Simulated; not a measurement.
# H₇NOSi₂Sn: single points with varied inputs

Aim: run H₇NOSi₂Sn under a spread of inputs, and see what each costs and gives.

Program: an electronic-structure code, Gaussian basis. Level of theory: the settings change from run to run. These are calculated values, not measurements.

## (1) The molecule

An earlier PBE0-D4 in a triple-zeta def2 set relaxation fixed the geometry. Sn takes a core potential in def2 sets; no spin-orbit term is included.

12 atoms, charge 0, spin multiplicity 1.

Atoms are counted from 1 here; the program's logs count them from 0.

Bond lengths: O1–Sn2 1.974 Å, O1–H6 0.962 Å, Sn2–N3 2.084 Å, N3–Si4 1.729 Å, N3–Si5 1.727 Å, Si4–H7 1.489 Å, Si4–H8 1.488 Å, Si4–H9 1.492 Å, Si5–H10 1.492 Å, Si5–H11 1.488 Å, Si5–H12 1.489 Å. Angles: Sn2–O1–H6 118.8°, O1–Sn2–N3 98.1°, Sn2–N3–Si4 116.9°, Sn2–N3–Si5 123.9°, Si4–N3–Si5 119.1°, N3–Si4–H7 112.2°, N3–Si4–H8 112.3°, N3–Si4–H9 107.5°, H7–Si4–H8 107.7°, H7–Si4–H9 108.5°, H8–Si4–H9 108.5°, N3–Si5–H10 110.8°, N3–Si5–H11 112.4°, N3–Si5–H12 110.1°, H10–Si5–H11 107.2°, H10–Si5–H12 107.9°, H11–Si5–H12 108.3°.

## (2) wPBEh/def2-mTZVP

Options: coordinates scaled by 1.05, high accuracy, the search for lower states set to light.

in.yaml reads:

```yaml
crystal:
  periodic: [false, false, false]
  atoms:
    - {symbol: O, position_ang: [1.347214, 2.586361, -1.290182]}
    - {symbol: Sn, position_ang: [0.440312, 2.322086, 0.554220]}
    - {symbol: N, position_ang: [-0.074589, 0.205650, 0.342166]}
    - {symbol: Si, position_ang: [-0.887785, -0.588314, 1.758083]}
    - {symbol: Si, position_ang: [0.210420, -0.758894, -1.167267]}
    - {symbol: H, position_ang: [1.517256, 1.776239, -1.869455]}
    - {symbol: H, position_ang: [-2.284205, -1.183143, 1.381348]}
    - {symbol: H, position_ang: [-0.026917, -1.742888, 2.364643]}
    - {symbol: H, position_ang: [-1.095817, 0.507346, 2.858517]}
    - {symbol: H, position_ang: [1.561516, -0.345442, -1.844938]}
    - {symbol: H, position_ang: [-0.919230, -0.555056, -2.227951]}
    - {symbol: H, position_ang: [0.292781, -2.281908, -0.823274]}
basis:
  gaussian: {orbitals: def2-mTZVP}
hamiltonian: {xc: {name: wPBEh}}
accuracy: high
scf: {lower_state_search: light}
output: {forces: true}
```

Run with:

```sh
$ dft run in.yaml --threads 4 --pin off --events-out ev --progress --plain --max-ram 11315MiB
```

Standard output, cut to the lines that bear on the results:

```text
Functional definition: wPBEh
  name "wPBEh"
  cite "Heyd, Scuseria & Ernzerhof, J. Chem. Phys. 118, 8207 (2003) doi:10.1063/1.1564060"
  cite "Krukau, Vydrov, Izmaylov & Scuseria, J. Chem. Phys. 125, 224106 (2006) doi:10.1063/1.2404663"
  cite "Heyd & Scuseria, J. Chem. Phys. 120, 7274 (2004) doi:10.1063/1.1668634"
  cite "Ernzerhof & Perdew, J. Chem. Phys. 109, 3313 (1998) doi:10.1063/1.476928"
  cite "Perdew, Burke & Ernzerhof, Phys. Rev. Lett. 77, 3865 (1996) doi:10.1103/PhysRevLett.77.3865"
  parent pbe
[...]
3043 factors; integrals over basis functions are off by at most 1.2e-8 eV
159 factors; integrals over basis functions are off by at most 2.6e-9 eV
[...]
mean field -25231.13201581 eV, -927.2269993054 hartree, gradient 2.3e-8 eV, S^2 0.000000; 0 other end points of the search recorded, 0 dependent functions left out
[...]
reference -25231.13202100 eV, -927.2269994961 hartree; 36, 36 occupied and 108, 108 virtual orbitals, 3043 factors
Total energy: -25231.13202100 eV, -927.2269994961 hartree
Atom 0 at     1.347214     2.586361    -1.290182 Å, force    -0.158595    -1.572689    -0.068313 eV/Å
Atom 1 at     0.440312     2.322086     0.554220 Å, force     0.288095    -1.118156    -1.330238 eV/Å
Atom 2 at    -0.074589     0.205650     0.342166 Å, force    -0.244086    -0.543128     0.077414 eV/Å
Atom 3 at    -0.887785    -0.588314     1.758083 Å, force     0.266013     0.255997    -0.498365 eV/Å
Atom 4 at     0.210420    -0.758894    -1.167267 Å, force    -0.073977     0.260496     0.484065 eV/Å
Atom 5 at     1.517256     1.776239    -1.869455 Å, force    -0.402149     1.502645     1.256599 eV/Å
Atom 6 at    -2.284205    -1.183143     1.381348 Å, force     1.023358     0.437133     0.287784 eV/Å
Atom 7 at    -0.026917    -1.742888     2.364643 Å, force    -0.636506     0.848379    -0.438122 eV/Å
Atom 8 at    -1.095817     0.507346     2.858517 Å, force     0.170454    -0.774339    -0.821103 eV/Å
Atom 9 at     1.561516    -0.345442    -1.844938 Å, force    -0.994313    -0.265809     0.510209 eV/Å
Atom 10 at    -0.919230    -0.555056    -2.227951 Å, force     0.829228    -0.151350     0.785050 eV/Å
Atom 11 at     0.292781    -2.281908    -0.823274 Å, force    -0.067523     1.120823    -0.244980 eV/Å
Dipole moment:    -0.084535     0.037413     0.285624 e Å
```

Wall time 12 s (4 threads of Arm Neoverse V1, shared host); peak memory 0.81 GiB.

Largest force 2.000 eV/Å, dipole 1.44 D.

## (3) r2SCAN/def2-TZVPD

Set apart from the defaults: rVV10 dispersion.

in.yaml reads:

```yaml
crystal:
  periodic: [false, false, false]
  atoms:
    - {symbol: O, position_ang: [1.283061, 2.463201, -1.228745]}
    - {symbol: Sn, position_ang: [0.419345, 2.211511, 0.527829]}
    - {symbol: N, position_ang: [-0.071038, 0.195857, 0.325872]}
    - {symbol: Si, position_ang: [-0.845510, -0.560299, 1.674365]}
    - {symbol: Si, position_ang: [0.200400, -0.722756, -1.111683]}
    - {symbol: H, position_ang: [1.445005, 1.691657, -1.780434]}
    - {symbol: H, position_ang: [-2.175433, -1.126803, 1.315569]}
    - {symbol: H, position_ang: [-0.025635, -1.659894, 2.252041]}
    - {symbol: H, position_ang: [-1.043636, 0.483187, 2.722397]}
    - {symbol: H, position_ang: [1.487158, -0.328992, -1.757084]}
    - {symbol: H, position_ang: [-0.875457, -0.528625, -2.121858]}
    - {symbol: H, position_ang: [0.278839, -2.173246, -0.784071]}
basis:
  gaussian: {orbitals: def2-TZVPD}
hamiltonian: {xc: {name: r2SCAN}, dispersion: rvv10}
output: {forces: true}
```

The command is unchanged.

Standard output, cut to the lines that bear on the results:

```text
Functional definition: r2SCAN+rVV10
  name "r2SCAN+rVV10"
  cite "Furness, Kaplan, Ning, Perdew & Sun, J. Phys. Chem. Lett. 11, 8208 (2020) doi:10.1021/acs.jpclett.0c02405"
  cite "Furness, Kaplan, Ning, Perdew & Sun, J. Phys. Chem. Lett. 11, 9248 (2020) doi:10.1021/acs.jpclett.0c03077"
  cite "Vydrov & Van Voorhis, J. Chem. Phys. 133, 244103 (2010) doi:10.1063/1.3521275"
  cite "Sabatini, Gorni & de Gironcoli, Phys. Rev. B 87, 041108(R) (2013) doi:10.1103/PhysRevB.87.041108"
  cite "Ning et al., Phys. Rev. B 106, 075422 (2022) doi:10.1103/PhysRevB.106.075422"
  parent "r2scan"
[...]
1674 factors; their error is unknown
[...]
mean field -25238.20712869 eV, -927.4870049083 hartree, gradient 5.1e-5 eV, S^2 0.000000; 0 other end points of the search recorded, 0 dependent functions left out
[...]
Atom 2 at    -0.071038     0.195857     0.325872 Å, force     0.002182    -0.013704    -0.005329 eV/Å
Atom 3 at    -0.845510    -0.560299     1.674365 Å, force    -0.037727    -0.007775     0.084082 eV/Å
Atom 4 at     0.200400    -0.722756    -1.111683 Å, force     0.027234    -0.035294    -0.069966 eV/Å
Atom 5 at     1.445005     1.691657    -1.780434 Å, force     0.024494    -0.155717    -0.103335 eV/Å
Atom 6 at    -2.175433    -1.126803     1.315569 Å, force     0.009109    -0.000600    -0.003281 eV/Å
Atom 7 at    -0.025635    -1.659894     2.252041 Å, force    -0.005255     0.005849    -0.006886 eV/Å
Atom 8 at    -1.043636     0.483187     2.722397 Å, force    -0.001205    -0.022030    -0.011065 eV/Å
Atom 9 at     1.487158    -0.328992    -1.757084 Å, force    -0.012358    -0.008987     0.005722 eV/Å
Atom 10 at    -0.875457    -0.528625    -2.121858 Å, force     0.005338     0.001565     0.009317 eV/Å
Atom 11 at     0.278839    -2.173246    -0.784071 Å, force    -0.002887     0.011633    -0.002374 eV/Å
Dipole moment:    -0.049633    -0.005068     0.186667 e Å
```

It took 16 s on 4 threads of Arm Neoverse V1, shared host; peak memory 0.55 GiB.

Largest force 0.188 eV/Å, dipole 0.93 D.

## (4) revPBE0/def2-mTZVP

This run has charge +1, multiplicity 2, a point charge of 1.00 e beside it, D3(BJ) with three-body dispersion.

in.yaml, as its differences from that of step 3:

```diff
@@ -16,4 +16,6 @@
 basis:
-  gaussian: {orbitals: def2-TZVPD}
-hamiltonian: {xc: {name: r2SCAN}, dispersion: rvv10}
+  gaussian: {orbitals: def2-mTZVP, point_charges: [{charge: 1.00, position_ang: [5.615, -0.804, -0.636]}]}
+total_charge: 1
+magnetization: {spin_polarized: true, initial_magnetization: 1}
+hamiltonian: {xc: {name: revPBE0}, dispersion: d3bjatm}
 output: {forces: true}
```

Same command.

Standard output, cut to the lines that bear on the results:

```text
Functional definition: revPBE0
  name "revPBE0"
  cite "Zhang & Yang, Phys. Rev. Lett. 80, 890 (1998) doi:10.1103/PhysRevLett.80.890"
  cite "Adamo & Barone, J. Chem. Phys. 110, 6158 (1999) doi:10.1063/1.478522"
  cite "Perdew, Burke & Ernzerhof, Phys. Rev. Lett. 77, 3865 (1996) doi:10.1103/PhysRevLett.77.3865"
[...]
1414 factors; integrals over basis functions are off by at most 9.2e-4 eV
[...]
mean field -25225.89150572 eV, -927.0344141118 hartree, gradient 1.0e-6 eV, S^2 0.765352; 3 other end points of the search recorded, 0 dependent functions left out
[...]
reference -25225.89155734 eV, -927.0344160087 hartree; 36, 35 occupied and 108, 109 virtual orbitals, 1414 factors
Total energy: -25226.63213344 eV, -927.0616316784 hartree
Atom 0 at     1.283061     2.463201    -1.228745 Å, force     0.051888    -0.064847     0.251955 eV/Å
[...]
Atom 2 at    -0.071038     0.195857     0.325872 Å, force     0.508386    -1.062238    -0.160466 eV/Å
Atom 3 at    -0.845510    -0.560299     1.674365 Å, force    -1.534794    -0.422714     2.084775 eV/Å
Atom 4 at     0.200400    -0.722756    -1.111683 Å, force    -0.013316    -1.196509    -1.869582 eV/Å
Atom 5 at     1.445005     1.691657    -1.780434 Å, force     0.110801    -0.082082    -0.266435 eV/Å
Atom 6 at    -2.175433    -1.126803     1.315569 Å, force     0.092925    -0.002888    -0.277971 eV/Å
Atom 7 at    -0.025635    -1.659894     2.252041 Å, force     0.337956    -0.040055    -0.341326 eV/Å
Atom 8 at    -1.043636     0.483187     2.722397 Å, force     0.158685     0.003349    -0.229479 eV/Å
Atom 9 at     1.487158    -0.328992    -1.757084 Å, force     0.024009     0.183028     0.221036 eV/Å
Atom 10 at    -0.875457    -0.528625    -2.121858 Å, force    -0.084732     0.178983     0.153445 eV/Å
Atom 11 at     0.278839    -2.173246    -0.784071 Å, force    -0.057934     0.132818     0.259218 eV/Å
Dipole moment:    -0.515407    -0.622250     0.296482 e Å
```

Wall time 16 s (4 threads of Arm Neoverse V1, shared host); peak memory 0.61 GiB.

Largest force 2.623 eV/Å, ⟨S²⟩ 0.765.

## (5) BHLYP/def2-TZVP

This run has relativity set to none.

in.yaml, as its differences from that of step 4:

```diff
@@ -16,6 +16,3 @@
 basis:
-  gaussian: {orbitals: def2-mTZVP, point_charges: [{charge: 1.00, position_ang: [5.615, -0.804, -0.636]}]}
-total_charge: 1
-magnetization: {spin_polarized: true, initial_magnetization: 1}
-hamiltonian: {xc: {name: revPBE0}, dispersion: d3bjatm}
-output: {forces: true}
+  gaussian: {orbitals: def2-TZVP}
+hamiltonian: {xc: {name: BHLYP}, pseudopotentials: {relativity: none}}
```

Same command.

Standard output:

```text
Functional definition: BHLYP
  name "BHLYP"
  cite "Becke, J. Chem. Phys. 98, 1372 (1993) doi:10.1063/1.464304"
  cite "Becke, Phys. Rev. A 38, 3098 (1988) doi:10.1103/PhysRevA.38.3098"
  cite "Lee, Yang & Parr, Phys. Rev. B 37, 785 (1988) doi:10.1103/PhysRevB.37.785"
  parameter a = 0.5
  exchange = (1 - a)*b88_x + a*exact_x
  correlation = lyp_c
1694 factors; their error is unknown
mean field evaluation 1: about -25226.9987 eV, gradient 7.7e1 eV
mean field evaluation 2: about -25207.7715 eV, gradient 1.2e2 eV
mean field evaluation 4: about -25238.0588 eV, gradient 2.7e0 eV
mean field evaluation 8: about -25238.3953 eV, gradient 4.7e-1 eV
mean field evaluation 16: about -25238.3955 eV, gradient 3.0e-5 eV
mean field -25238.39547150 eV, -927.4939263787 hartree, gradient 3.0e-5 eV, S^2 0.000000; 0 other end points of the search recorded, 0 dependent functions left out
reference -25238.39567961 eV, -927.4939340265 hartree; 36, 36 occupied and 192, 192 virtual orbitals, 1694 factors
Total energy: -25238.39567961 eV, -927.4939340265 hartree
```

It took 4 s on 4 threads of Arm Neoverse V1, shared host; peak memory 0.54 GiB.

## (6) wB97X/def2-SVP

This run has a point charge of 1.00 e beside it.

in.yaml, as its differences from that of step 5:

```diff
@@ -16,3 +16,3 @@
 basis:
-  gaussian: {orbitals: def2-TZVP}
-hamiltonian: {xc: {name: BHLYP}, pseudopotentials: {relativity: none}}
+  gaussian: {orbitals: def2-SVP, point_charges: [{charge: 1.00, position_ang: [5.049, -0.580, -0.434]}]}
+hamiltonian: {xc: {name: wB97X}}
```

The command is unchanged.

Standard output, cut to the lines that bear on the results:

```text
Functional definition: wB97X
  name "wB97X"
  cite "Chai & Head-Gordon, J. Chem. Phys. 128, 084106 (2008) doi:10.1063/1.2834918"
  cite "Becke, J. Chem. Phys. 107, 8554 (1997) doi:10.1063/1.475007"
[...]
  # The coefficients of nought are those of the uniform gas.
[...]
      + exact_x_lr(omega)
[...]
      + integral(e_c_pw_opposite_spin*poly(b97_u_opposite, 1, cos1, cos2, cos3, cos4))
1301 factors; integrals over basis functions are off by at most 1.1e-3 eV
415 factors; integrals over basis functions are off by at most 6.6e-6 eV
[...]
mean field -25231.68753143 eV, -927.2474141281 hartree, gradient 6.2e-5 eV, S^2 0.000000; 0 other end points of the search recorded, 0 dependent functions left out
reference -25231.68749572 eV, -927.2474128156 hartree; 36, 36 occupied and 89, 89 virtual orbitals, 1301 factors
Total energy: -25231.68749572 eV, -927.2474128156 hartree
```

Run time: 5.5 s. Hardware: 4 threads of Arm Neoverse V1, shared host; peak memory 0.44 GiB.

## (7) SVWN5/STO-3G

Options: unrestricted orbitals.

in.yaml, as its differences from that of step 6:

```diff
@@ -16,3 +16,4 @@
 basis:
-  gaussian: {orbitals: def2-SVP, point_charges: [{charge: 1.00, position_ang: [5.049, -0.580, -0.434]}]}
-hamiltonian: {xc: {name: wB97X}}
+  gaussian: {orbitals: STO-3G}
+magnetization: {spin_polarized: true, initial_magnetization: 0}
+hamiltonian: {xc: {name: SVWN5}}
```

Same command.

Standard output:

```text
Functional definition: SVWN5
  name "SVWN5"
  cite "Dirac, Proc. Camb. Phil. Soc. 26, 376 (1930) doi:10.1017/S0305004100016108"
  cite "Slater, Phys. Rev. 81, 385 (1951) doi:10.1103/PhysRev.81.385"
  cite "Vosko, Wilk & Nusair, Can. J. Phys. 58, 1200 (1980) doi:10.1139/p80-159"
  exchange = slater_x
  correlation = vwn5_c
796 factors; integrals over basis functions are off by at most 4.2e-5 eV
mean field evaluation 1: about -181246.6629 eV, gradient 2.8e1 eV
mean field evaluation 2: about -181222.5517 eV, gradient 6.8e1 eV
mean field evaluation 4: about -181251.0677 eV, gradient 1.0e1 eV
mean field evaluation 8: about -181251.6493 eV, gradient 2.0e-1 eV
mean field evaluation 16: about -181251.6497 eV, gradient 3.3e-5 eV
mean field -181251.64969631 eV, -6660.8752695587 hartree, gradient 3.3e-5 eV, S^2 0.000000; 0 other end points of the search recorded, 0 dependent functions left out
reference -181251.64971971 eV, -6660.8752704185 hartree; 50, 50 occupied and 12, 12 virtual orbitals, 796 factors
Total energy: -181251.64971971 eV, -6660.8752704185 hartree
```

It took 0.9 s on 4 threads of Arm Neoverse V1, shared host.

⟨S²⟩ 0.000.

## (8) wB97X/x2c-TZVPPall

Options: unrestricted orbitals, relativity set to none, the search for lower states set to light.

in.yaml, as its differences from that of step 7:

```diff
@@ -16,4 +16,6 @@
 basis:
-  gaussian: {orbitals: STO-3G}
+  gaussian: {orbitals: x2c-TZVPPall}
 magnetization: {spin_polarized: true, initial_magnetization: 0}
-hamiltonian: {xc: {name: SVWN5}}
+hamiltonian: {xc: {name: wB97X}, pseudopotentials: {relativity: none}}
+scf: {lower_state_search: light}
+output: {forces: true}
```

The command is unchanged.

Standard output, cut to the lines that bear on the results:

```text
Functional definition: wB97X
  name "wB97X"
  cite "Chai & Head-Gordon, J. Chem. Phys. 128, 084106 (2008) doi:10.1063/1.2834918"
  cite "Becke, J. Chem. Phys. 107, 8554 (1997) doi:10.1063/1.475007"
[...]
  # The coefficients of nought are those of the uniform gas.
[...]
      + exact_x_lr(omega)
[...]
      + integral(e_c_pw_opposite_spin*poly(b97_u_opposite, 1, cos1, cos2, cos3, cos4))
1959 factors; their error is unknown
393 factors; integrals over basis functions are off by at most 9.6e-6 eV
[...]
mean field -180172.78695005 eV, -6621.2277949129 hartree, gradient 6.8e-5 eV, S^2 0.000000; 0 other end points of the search recorded, 0 dependent functions left out
[...]
reference -180172.78691032 eV, -6621.2277934532 hartree; 50, 50 occupied and 254, 254 virtual orbitals, 1959 factors
WARN: the results are in doubt because the basis set is contracted for relativity, which is off
[...]
Atom 2 at    -0.071038     0.195857     0.325872 Å, force     1.842401     7.539899     1.069264 eV/Å
Atom 3 at    -0.845510    -0.560299     1.674365 Å, force     0.196331     0.302127    -0.329199 eV/Å
Atom 4 at     0.200400    -0.722756    -1.111683 Å, force     0.129319     0.816172     0.809978 eV/Å
Atom 5 at     1.445005     1.691657    -1.780434 Å, force     0.106536     0.420700    -0.054146 eV/Å
Atom 6 at    -2.175433    -1.126803     1.315569 Å, force     0.095504    -0.071159     0.041552 eV/Å
Atom 7 at    -0.025635    -1.659894     2.252041 Å, force    -0.084440     0.035087    -0.033012 eV/Å
Atom 8 at    -1.043636     0.483187     2.722397 Å, force    -0.030811    -0.135816    -0.017424 eV/Å
Atom 9 at     1.487158    -0.328992    -1.757084 Å, force    -0.103157    -0.028610     0.081195 eV/Å
Atom 10 at    -0.875457    -0.528625    -2.121858 Å, force     0.075912     0.045347     0.081042 eV/Å
Atom 11 at     0.278839    -2.173246    -0.784071 Å, force    -0.187647    -0.009812    -0.140849 eV/Å
Dipole moment:    -0.045363    -0.095776     0.125456 e Å
In doubt: the basis set is contracted for relativity, which is off
```

It took 49 s on 4 threads of Arm Neoverse V1, shared host; peak memory 2.1 GiB.

Largest force 11.041 eV/Å, dipole 0.79 D, ⟨S²⟩ 0.000. The log holds a warning on this run.

## (9) B97M-V/def2-SVP

Set apart from the defaults: density fitting with def2-universal-jkfit.

in.yaml, as its differences from that of step 8:

```diff
@@ -16,6 +16,3 @@
 basis:
-  gaussian: {orbitals: x2c-TZVPPall}
-magnetization: {spin_polarized: true, initial_magnetization: 0}
-hamiltonian: {xc: {name: wB97X}, pseudopotentials: {relativity: none}}
-scf: {lower_state_search: light}
-output: {forces: true}
+  gaussian: {orbitals: def2-SVP, fitting: {mean_field: def2-universal-jkfit}}
+hamiltonian: {xc: {name: B97M-V}}
```

The command is unchanged.

Standard output, cut to the lines that bear on the results:

```text
Functional definition: B97M-V
  name "B97M-V"
  cite "Mardirossian & Head-Gordon, J. Chem. Phys. 142, 074111 (2015) doi:10.1063/1.4907719"
  cite "Becke, J. Chem. Phys. 107, 8554 (1997) doi:10.1063/1.475007"
  cite "Vydrov & Van Voorhis, J. Chem. Phys. 133, 244103 (2010) doi:10.1063/1.3521275"
  # Of w^i u^j: cxij and so on, Table III.
[...]
  gx(w, u) = cx00 + cx01*u + cx02*u^2 + (cx10 + cx11*u)*w
  gss(w, u) = css00 + css02*u^2 + css10*w + (css32*w^3 + css42*w^4)*u^2
  gos(w, u) = cos00 + cos01*u + cos03*u^3 + cos10*w + cos32*w^3*u^2
[...]
      + integral(e_c_pw_mod_opposite_spin*gos(b97_w_opposite, b97_u_opposite)) + vv10(b, c)
754 factors; integrals over basis functions are off by at most 3.4e-1 eV
[...]
mean field -25226.53072843 eV, -927.0579051133 hartree, gradient 2.5e-5 eV, S^2 0.000000; 0 other end points of the search recorded, 0 dependent functions left out
reference -25226.53079101 eV, -927.0579074130 hartree; 36, 36 occupied and 89, 89 virtual orbitals, 754 factors
Total energy: -25226.53079101 eV, -927.0579074130 hartree
```

It took 6.5 s on 4 threads of Arm Neoverse V1, shared host; peak memory 0.27 GiB.

## (10) B3LYP/def2-SVPD

Options: unrestricted orbitals, D4 dispersion.

in.yaml, as its differences from that of step 9:

```diff
@@ -16,3 +16,4 @@
 basis:
-  gaussian: {orbitals: def2-SVP, fitting: {mean_field: def2-universal-jkfit}}
-hamiltonian: {xc: {name: B97M-V}}
+  gaussian: {orbitals: def2-SVPD}
+magnetization: {spin_polarized: true, initial_magnetization: 0}
+hamiltonian: {xc: {name: B3LYP}, dispersion: d4}
```

Launched as before.

Standard output, cut to the lines that bear on the results:

```text
Functional definition: B3LYP
  name "B3LYP"
  cite "Stephens, Devlin, Chabalowski & Frisch, J. Phys. Chem. 98, 11623 (1994) doi:10.1021/j100096a001"
  cite "Becke, Phys. Rev. A 38, 3098 (1988) doi:10.1103/PhysRevA.38.3098"
  cite "Lee, Yang & Parr, Phys. Rev. B 37, 785 (1988) doi:10.1103/PhysRevB.37.785"
  cite "Vosko, Wilk & Nusair, Can. J. Phys. 58, 1200 (1980) doi:10.1139/p80-159"
[...]
1684 factors; their error is unknown
[...]
mean field -25235.53272129 eV, -927.3887222488 hartree, gradient 1.0e-5 eV, S^2 0.000000; 0 other end points of the search recorded, 0 dependent functions left out
reference -25235.53303443 eV, -927.3887337565 hartree; 36, 36 occupied and 143, 143 virtual orbitals, 1684 factors
Total energy: -25236.16309169 eV, -927.4118879339 hartree
```

Wall time 9 s (4 threads of Arm Neoverse V1, shared host); peak memory 0.76 GiB.

⟨S²⟩ 0.000.

## (11) The runs in one table

```csv
level,charge,multiplicity,geometry,functions,energy (eV),time
wPBEh/def2-mTZVP,0,1,scaled,144,-25231.132,12 s
r2SCAN/def2-TZVPD,0,1,relaxed,282,-25238.207,16 s
revPBE0/def2-mTZVP,1,2,"relaxed, point charge",144,-25226.632,16 s
BHLYP/def2-TZVP,0,1,relaxed,228,-25238.396,4 s
wB97X/def2-SVP,0,1,"relaxed, point charge",125,-25231.687,5.5 s
SVWN5/STO-3G,0,1,relaxed,62,-181251.650,0.9 s
wB97X/x2c-TZVPPall,0,1,relaxed,304,-180172.787,49 s
B97M-V/def2-SVP,0,1,relaxed,125,-25226.531,6.5 s
B3LYP/def2-SVPD,0,1,relaxed,179,-25236.163,9 s
```

## (12) Summary of results

| quantity | value |
| --- | --- |
| runs | 9 |
| quickest | SVWN5/STO-3G, 0.9 s |
| slowest | wB97X/x2c-TZVPPall, 49 s |
| spread of total energies, same state and geometry | 156025.1 eV |

Run time spans a factor of 54, from SVWN5/STO-3G to wB97X/x2c-TZVPPall. The jobs differ in tasks and options as well as level. The totals spread over 156025 eV; they can't be compared across methods or bases. Some of these runs are scalar-relativistic and others not, which shifts the totals of all-electron atoms past neon by several eV an atom and more; core potentials, where a basis has them, take the core out of the total altogether. At the PBE0-D4/def2-TZVP geometry and in the same state, the sound runs without point charges leave forces up to 0.19 eV/Å (r2SCAN/def2-TZVPD), against 2.0 eV/Å where the atoms were moved.
